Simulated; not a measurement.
**Ga2O3: Fe on a Ga site**

What does an Fe on a Ga site cost in Ga2O3, and how do its neighbours move? It is set in a cell of 40 host atoms.

Computed with an electronic-structure code (DFT PBE, scalar-relativistic, plane waves, PAW, unless a step's input says otherwise).

### 1 The structure to begin with

It takes space group C2/m (No. 12, monoclinic). The conventional cell has a = 12.280 Å, b = 3.048 Å, c = 5.817 Å, α = 90.00°, β = 103.76°, γ = 90.00°. Around Ga (site symmetry m) lie 6 O at 1.94 to 2.08 Å. Around Ga (site symmetry m) lie 4 O at 1.84 to 1.87 Å. Around O (site symmetry m) lie 3 Ga at 1.84 to 1.94 Å. O (site symmetry m) is surrounded by 4 Ga at 1.87 to 2.08 Å. O (site symmetry m) has 3 Ga at 1.84 to 1.95 Å as nearest neighbours.

As a file:

```xyz
10
Lattice="6.1402 -1.5238 0.0000 6.1402 1.5238 0.0000 -1.3841 0.0000 5.6503" Properties=species:S:1:pos:R:3 pbc="T T T"
Ga    3.2411    0.0000    3.8720
Ga    7.6552    0.0000    1.7783
Ga   10.8854    0.0000    1.1595
Ga    0.0110    0.0000    4.4908
O     5.1547    0.0000    4.2001
O     5.7416    0.0000    1.4502
O     9.5468    0.0000    2.4679
O     1.3495    0.0000    3.1824
O     1.8691    0.0000    0.6168
O     9.0272    0.0000    5.0336
```

Source of the structure: the Materials Project (structure only).

### 2 Quick check of gap, pressure and forces

input.yaml reads:

```yaml
crystal:
  lattice:
    - [6.14023671, -1.52378368, 0.0]
    - [6.14023671, 1.52378368, 0.0]
    - [-1.38413089, 0.0, 5.65034886]
  atoms:
    - { symbol: Ga, position: [0.3411617, 0.3411617, 0.68526966] }
    - { symbol: Ga, position: [0.6588383, 0.6588383, 0.31473034] }
    - { symbol: Ga, position: [0.9095256, 0.9095256, 0.205214] }
    - { symbol: Ga, position: [0.0904744, 0.0904744, 0.794786] }
    - { symbol: O, position: [0.50353087, 0.50353087, 0.74333591] }
    - { symbol: O, position: [0.49646913, 0.49646913, 0.25666409] }
    - { symbol: O, position: [0.82662894, 0.82662894, 0.43676984] }
    - { symbol: O, position: [0.17337106, 0.17337106, 0.56323016] }
    - { symbol: O, position: [0.16450498, 0.16450498, 0.10915408] }
    - { symbol: O, position: [0.83549502, 0.83549502, 0.89084592] }
basis:
  ecutwfc: 420
kpoints:
  mp_grid: { grid: [6, 6, 4] }
hamiltonian:
  xc: pbe
scf:
  occupations: { method: gaussian, width: 0.1 }
output:
  forces: true
  stress: true
  eigenvalues: true
```

Started as:

```console
$ dft run input.yaml --threads 4 --pin off --max-ram 8192MiB --backend cpu --events-out ev --progress --plain --runs-dir out
```

Output, cut to the lines that bear on the results:

```text
[...]
SCF converged after 7 iterations
Free energy (F): -18540.040115 eV
[...]
E sigma→0 (E₀):  -18540.040115 eV
Fermi energy:    9.211587 eV
[...]
--- Forces (eV/Å), atoms counted from 1 ---
  atom   1  Ga     0.02825258    -0.00000000     0.04805171
  atom   2  Ga    -0.02825258     0.00000000    -0.04805171
  atom   3  Ga     0.02058813     0.00000000    -0.01977866
  atom   4  Ga    -0.02058813    -0.00000000     0.01977866
  atom   5  O     -0.00444886     0.00000000    -0.02235576
  atom   6  O      0.00444886     0.00000000     0.02235576
  atom   7  O      0.01187637    -0.00000000     0.01612995
  atom   8  O     -0.01187637     0.00000000    -0.01612995
[...]
--- Stress (GPa, compression-positive) ---
        6.644928       0.000000       0.120243
        0.000000       6.993935      -0.000000
        0.120240      -0.000000       6.588073
  P = ⅓ Tr σ = 6.7423 GPa (67.423 kbar)
--- Band table (eV; the first three rows and the last of 47) ---
[...]
```

It took 11 s on 4 threads of AMD EPYC (Zen 3), shared host; peak memory 0.58 GiB.

Read-out: pressure 6.7 GPa, largest force 0.15 eV/Å, gap on this mesh 2.31 eV. By this gap the next run takes a mesh of 10×10×6 and a smearing of 0.02 eV.

### 3 Relaxing cell and atoms

input.yaml: that of step 2 with these lines changed.

```diff
@@ -19,3 +19,3 @@
 kpoints:
-  mp_grid: { grid: [6, 6, 4] }
+  mp_grid: { grid: [10, 10, 6] }
 hamiltonian:
@@ -23,3 +23,3 @@
 scf:
-  occupations: { method: gaussian, width: 0.1 }
+  occupations: { method: gaussian, width: 0.02 }
 output:
@@ -28 +28,10 @@
   eigenvalues: true
+  write_density: true
+  write_potential: true
+  elf: true
+  volumetric_format: npy
+relax:
+  adjacent_minimum: "off"
+  f_tol: 0.005
+  max_steps: 80
+  cell: { stress_tol: 0.05 }
```

Started as:

```console
$ dft run input.yaml --threads 4 --pin off --max-ram 8192MiB --backend cpu --events-out ev --progress --plain --runs-dir out
```

Output:

```text
Warning: RAYON_NUM_THREADS=4 ignored (pool sized by the plan → 4); use --threads N
basis.fft_grid_basis auto: the FFT boxes are laid along the combinations [[1, -1, 0], [0, 1, 0], [0, 0, 1]] of the cell's own vectors, 3.048, 6.326 and 5.817 Å long. The dense box has 24×45×40 points. Along the cell's own vectors, as sized, it would have 45×45×40, 1.88 times as many. Of the 4 symmetry operations that the crystal satisfies within crystal.symmetry.tolerance (time reversal apart; of a slab, those that keep its plane) the dense box along the cell's own vectors carries 4, and the one as laid loses 2 of those. basis.fft_grid_basis: typed keeps the cell's own vectors: state it where this run's energies or levels are differenced outside the engine with another run's, or held beside a run that keeps those vectors. Those combinations have planes normal to reciprocal vector 3, as the cell's own vectors have. Each planar average written beside output.write_density, output.write_potential has a row for each plane of the box: 40. The volumetric files lie along those combinations, not along the cell's own vectors: a cube or XSF file states them, and fields.json those of NumPy files.
Engine: dft, x86_64-unknown-linux-gnu
Pseudopotentials: kind: paw
Pseudopotential: Ga, paw, valence charge 13, recommended cutoff 420 eV (normal), Ga.paw
Pseudopotential: O, paw, valence charge 6, recommended cutoff 420 eV (normal), O.paw
Functional definition: PBE
  parameter kappa = 0.804
  parameter beta = 0.06672455060314922
  exchange = pbe_x(kappa = kappa, mu = beta*pi^2/3)
  correlation = pbe_c(beta = beta)
Crystal: 10 atoms, lattice volume = 105.734 Å³
Basis set: ecut = 420 eV, 2047 PW (Γ), FFT grids on a1−a2, a2, a3, exchange–correlation on 48×90×80 points (8 copies of the dense FFT grid, shifted against one another)
Bands: 54, of which v1, the nominal top of the filled ones, is band 44 counted from 1 (43 counted from 0)
Symmetry: 4 space group operations
Space group: C2/m (ITA 12), of the structure as read, at distance tolerance 4.7e-5 Å
k-points: 172 of 600
Non-local potential: Ga, projectors of the file, l = 0: 2, l = 1: 2, l = 2: 3, l = 3: 1
Non-local potential: O, projectors of the file, l = 0: 2, l = 1: 2, l = 2: 1
PAW form: soft (Blöchl's): semilocal exchange-correlation on the pseudo side does not see the compensation charge
PAW one-centre angular grid: Ga, 590 points (default); XC on 64 Gauss nodes
PAW one-centre angular grid: O, 110 points (default); XC on 64 Gauss nodes
Initial density: superposition of atomic densities (neutral atoms: chi_scale 0, normalization atom), corrected by the library's trained network
Initial wavefunctions: pseudopotential atomic-orbital guess
Functional: x = pbe(κ = 0.804, μ = 0.2195149727645171), c = pbe(β = 0.06672455060314922)
SCF iter   1: F=—  HF=-18540.039214 eV  |F-HF|=—  |Δ(HF+E_count)|=         —  Δρ=1.11e-3  dr2=4.15e-4  ethr=1.77e-3  ⟨swp⟩=6.1  Hψ=34070  notcnv=0  defer=19
preconditioner: auto → Resta (q_TF=auto, 2.646 Å⁻¹)  ε∞=4.7  [insulator: Δε(μ)=2.301 eV  Ē_g=17.726 eV  σ=0.020 eV  W_gap=1.00  n_scr=34 (ndim 8)  ℏωp=33.9 eV  f_vac=0.015  D(μ)=0.00/eV (n_scr^D=0)  ε∞_Penn≈4.7]
SCF iter   2: F=—  HF=-18540.040245 eV  |F-HF|=—  |Δ(HF+E_count)|=   1.03e-3  Δρ=5.88e-4  dr2=1.33e-4  ethr=4.72e-7  ⟨swp⟩=2.8  Hψ=19394  notcnv=0  defer=463
SCF iter   3: F=—  HF=-18540.040689 eV  |F-HF|=—  |Δ(HF+E_count)|=   4.44e-4  Δρ=2.21e-4  dr2=3.68e-5  ethr=1.51e-7  ⟨swp⟩=2.0  Hψ=16175  notcnv=0  defer=463
SCF iter   4: F=—  HF=-18540.040795 eV  |F-HF|=—  |Δ(HF+E_count)|=   1.06e-4  Δρ=6.23e-5  dr2=3.62e-6  ethr=4.18e-8  ⟨swp⟩=2.0  Hψ=15173  notcnv=0  defer=463
SCF iter   5: F=—  HF=-18540.040798 eV  |F-HF|=—  |Δ(HF+E_count)|=   2.77e-6  Δρ=2.85e-5  dr2=8.35e-7  ethr=4.11e-9  ⟨swp⟩=2.0  Hψ=15003  notcnv=0  defer=463
SCF iter   6: F=—  HF=-18540.040798 eV  |F-HF|=—  |Δ(HF+E_count)|=   3.65e-7  Δρ=1.46e-5  dr2=1.75e-7  ethr=9.49e-10  ⟨swp⟩=2.0  Hψ=16003  notcnv=0  defer=463
SCF iter   7: F=-18540.040798 eV  HF=-18540.040798 eV  |F-HF|=7.89e-9  |Δ(HF+E_count)|=   4.58e-8  Δρ=3.91e-6  dr2=1.03e-8  ethr=1.14e-10  ⟨swp⟩=13.0  Hψ=61806  notcnv=0
SCF 1 converged in 7 iterations: F = -18540.040798 eV  dr2 = 1.03e-8
relax step   1: F+E_penalty+E_count = -18540.04079803 eV  Δ(F+E_penalty+E_count) = +0.000e0 eV  max|allowed force component| = 1.520e-1 eV/Å  Δτ_max = 0.0000 Å  P = +6.744 GPa  Ω = 105.734 Å³  (7 SCF iters, dr2 threshold 1.00e-7 eV, accepted)
[... from here on, the SCF cycles and remarks between the steps are left out, and one step in 2 is shown ...]
relax step   2: F+E_penalty+E_count = -18540.09213156 eV  Δ(F+E_penalty+E_count) = -5.133e-2 eV  max|allowed force component| = 8.979e-2 eV/Å  Δτ_max = 0.0124 Å  P = +2.634 GPa  Ω = 107.975 Å³  energy of the carried Pulay correction = -1.064e-2 eV  (6 SCF iters, dr2 threshold 1.00e-6 eV, accepted)
relax step   4: F+E_penalty+E_count = -18540.09783339 eV  Δ(F+E_penalty+E_count) = +1.300e-4 eV  max|allowed force component| = 1.601e-2 eV/Å  Δτ_max = 0.0032 Å  P = -0.019 GPa  Ω = 109.450 Å³  energy of the carried Pulay correction = -1.752e-2 eV  (6 SCF iters, dr2 threshold 1.96e-7 eV, accepted)
relax step   6: F+E_penalty+E_count = -18540.09795122 eV  Δ(F+E_penalty+E_count) = -9.103e-6 eV  max|allowed force component| = 1.630e-3 eV/Å  Δτ_max = 0.0009 Å  P = +0.001 GPa  Ω = 109.440 Å³  energy of the carried Pulay correction = -1.747e-2 eV  (5 SCF iters, dr2 threshold 5.14e-9 eV, accepted)
relax step   8: F+E_penalty+E_count = -18540.11812694 eV  Δ(F+E_penalty+E_count) = +7.302e-4 eV  max|allowed force component| = 1.455e-3 eV/Å  Δτ_max = 0.0024 Å  P = +0.012 GPa  Ω = 109.638 Å³  energy of the carried Pulay correction = -9.285e-4 eV  (5 SCF iters, dr2 threshold 2.65e-7 eV, accepted)
relax step   9: F+E_penalty+E_count = -18540.11913106 eV  Δ(F+E_penalty+E_count) = -1.004e-3 eV  max|allowed force component| = 1.567e-3 eV/Å  Δτ_max = 0.0000 Å  P = +0.018 GPa  Ω = 109.638 Å³  stress off target by 2.13e-2 GPa  SCF on the basis re-selected at this cell (its energy is not comparable with the rows above)  (6 SCF iters)
[... 1 line left out ...]
SCF converged after 6 iterations
Free energy (F): -18540.119131 eV
Harris-Foulkes:  -18540.119131 eV  (|F-HF|=6.55e-11)
Internal energy: -18540.119131 eV  (E = F + TS)
E sigma→0 (E₀):  -18540.119131 eV
Fermi energy:    8.565084 eV
--- Per-component energies (eV) ---
  E_band       = -146.322669
  E_kinetic    = 1514.175846
  E_local      = -9271.242505  (includes V_loc(G=0)·N_el)
  E_nonlocal   = 2020.201716
  E_hartree    = 4150.812723
  E_xc         = -710.597936
  E_vxc        = -787.666423  (∫ρ·V_xc dr)
  E_paw        = -8942.042468  (= ΣΔE_a)
  E_vpaw       = -1923.431382  (= ΣTr[D̂ρ^β])
  E_aug_tail   = 0.014301  (compensation charges beyond the density's cutoff)
  E_ewald      = -7301.440807
  E_smearing   = -0.000000  (= −TS)
  E_closure    = -0.000000  (closes the sum)
  Σ components = -18540.119131   (vs F -18540.119131, Δ=0.00e0)
--- Forces (eV/Å), atoms counted from 1 ---
  atom   1  Ga     0.00083896    -0.00000000     0.00097473
  atom   2  Ga    -0.00083896     0.00000000    -0.00097473
  atom   3  Ga     0.00156729    -0.00000000     0.00018728
  atom   4  Ga    -0.00156729     0.00000000    -0.00018728
  atom   5  O      0.00081277    -0.00000000     0.00010488
  atom   6  O     -0.00081277     0.00000000    -0.00010488
  atom   7  O     -0.00044286    -0.00000000    -0.00052651
  atom   8  O      0.00044286     0.00000000     0.00052651
  atom   9  O      0.00025831    -0.00000000     0.00005501
  atom  10  O     -0.00025831     0.00000000    -0.00005501
  max |Σ_I F_I| component: 0.00e0 eV/Å
--- Stress (GPa, compression-positive) ---
        0.021289       0.000000      -0.000638
        0.000000       0.018930      -0.000000
       -0.000638      -0.000000       0.013938
  P = ⅓ Tr σ = 0.0181 GPa (0.181 kbar)
--- Band table (eV; the first three rows and the last of 172) ---
[... 4 lines left out ...]
--- Relaxed structure (7 steps of the walk, 7 accepted, 2 SCFs on fresh bases) ---
  F+E_penalty+E_count = -18540.11913106 eV   max|allowed force component| = 1.567e-3 eV/Å   (the final SCF, on the basis selected at the relaxed cell)
  cell:  # Å, volume = 109.6382 Å³
    - [6.227096950871175, -1.5416465331398148, 0.006223737699325487]
    - [6.227096950871175, 1.5416465331398148, 0.006223737699325477]
    - [-1.397983719671824, -1.951385843894233e-17, 5.708937263729455]
  atoms:
    - { symbol: Ga, position: [0.34149696331018004, 0.34149696331018004, 0.6858233480094684] }
    - { symbol: Ga, position: [0.65850303668982, 0.65850303668982, 0.31417665199053163] }
    - { symbol: Ga, position: [0.9100736975456223, 0.9100736975456223, 0.2052722653432764] }
    - { symbol: Ga, position: [0.08992630245437792, 0.08992630245437791, 0.7947277346567235] }
    - { symbol: O, position: [0.5039752965528693, 0.5039752965528693, 0.7433114550657621] }
    - { symbol: O, position: [0.49602470344713073, 0.49602470344713073, 0.2566885449342379] }
    - { symbol: O, position: [0.8263047161740901, 0.8263047161740901, 0.4356657562915051] }
    - { symbol: O, position: [0.1736952838259101, 0.1736952838259101, 0.5643342437084948] }
    - { symbol: O, position: [0.1635091314024853, 0.1635091314024853, 0.10920192065398852] }
    - { symbol: O, position: [0.8364908685975148, 0.8364908685975148, 0.8907980793460116] }
```

Wall time 5.5 min (4 threads of AMD EPYC (Zen 3), shared host); peak memory 1 GiB.

Step by step:

| step | E - E(step 1) (eV/cell) | largest force component (eV/Å) | pressure (GPa) | volume (Å³) |
| --- | --- | --- | --- | --- |
| 1 | 0.0000 | 0.1520 | 6.74 | 105.73 |
| 2 | -0.0513 | 0.0898 | 2.63 | 107.98 |
| 3 | -0.0572 | 0.0233 | 0.14 | 109.37 |
| 4 | -0.0570 | 0.0160 | -0.02 | 109.45 |
| 5 | -0.0571 | 0.0091 | 0.00 | 109.44 |
| 6 | -0.0572 | 0.0016 | 0.00 | 109.44 |
| 7 | -0.0781 | 0.0018 | 0.30 | 109.44 |
| 8 | -0.0773 | 0.0015 | 0.01 | 109.64 |
| 9 | -0.0783 | 0.0016 | 0.02 | 109.64 |

Step 1 is the start. Steps 7, 9 each repeat the geometry before them on a plane-wave basis chosen anew, so the energy can jump there without any move.

Lengths and angles in the start's conventional setting:

|  | before | after | change |
| --- | --- | --- | --- |
| a (Å) | 12.280 | 12.454 | +1.4 % |
| b (Å) | 3.048 | 3.083 | +1.2 % |
| c (Å) | 5.817 | 5.878 | +1.0 % |
| β (°) | 103.76 | 103.70 | -0.1 % |
| volume (Å³/atom) | 10.57 | 10.96 | +3.7 % |
| shortest distance (Å) | 1.838 | 1.858 | +1.1 % |
| space group (0.01 Å) | C2/m | C2/m | same |

Forces and stress were held to the start's 4 operations: a distortion of lower symmetry was not tested.

Axes a, b and c in the maps are those of this run's conventional cell (a, b, c = 12.454, 3.083, 5.878 Å).

Density in a lattice plane of the grid's cell (edges 12.45 and 5.88 Å, at 0.000 of the third edge), which holds Ga and O.

Ten even steps from '0' (0.03 e/Å³) to '9' (42.47 e/Å³):
```
000000000000000000001000
009100000000100000000000
000000009200100000000000
000010001000000000000000
000010000000000000001000
000000000000000010001000
000000000000100290000000
000000000000100000000190
000010000000000000000000
000000000000000000000000
```
Columns run along the first of these edges and rows up along the second, over one cell in 24 and 10 even steps from the bottom left corner. Atoms in the plane (fractional): Ga at (0.34, 0.69), Ga at (0.66, 0.31), Ga at (0.91, 0.21), Ga at (0.09, 0.79), O at (0.50, 0.74), O at (0.50, 0.26), O at (0.83, 0.44), O at (0.17, 0.56), O at (0.16, 0.11), O at (0.84, 0.89).

ELF in the same plane.

Values, 6 rows by 12 columns:
```
0.10 0.01 0.16 0.04 0.17 0.14 0.85 0.48 0.02 0.63 0.65 0.37
0.11 0.18 0.81 0.40 0.05 0.27 0.82 0.28 0.03 0.03 0.07 0.03
0.02 0.39 0.72 0.26 0.12 0.04 0.03 0.04 0.12 0.26 0.72 0.39
0.11 0.03 0.07 0.03 0.03 0.28 0.82 0.27 0.05 0.40 0.81 0.18
0.10 0.37 0.65 0.63 0.02 0.48 0.85 0.14 0.17 0.04 0.16 0.01
0.02 0.44 0.81 0.12 0.03 0.03 0.03 0.03 0.03 0.12 0.81 0.44
```
Columns run along the first of these edges and rows up along the second, over one cell in 12 and 6 even steps from the bottom left corner. Atoms in the plane (fractional): Ga at (0.34, 0.69), Ga at (0.66, 0.31), Ga at (0.91, 0.21), Ga at (0.09, 0.79), O at (0.50, 0.74), O at (0.50, 0.26), O at (0.83, 0.44), O at (0.17, 0.56), O at (0.16, 0.11), O at (0.84, 0.89).

Both are smooth fields of the valence electrons: close to the nuclei they are not physical.

Maxima of ELF outside the ion cores: 0.87 beside O, off the lines to its neighbours, 0.7 Å from O; 0.85 in the shell around O, 0.6 Å from O; 0.83 on the O–Ga line, 0.7 Å from O.

[end of part 1 of 4]
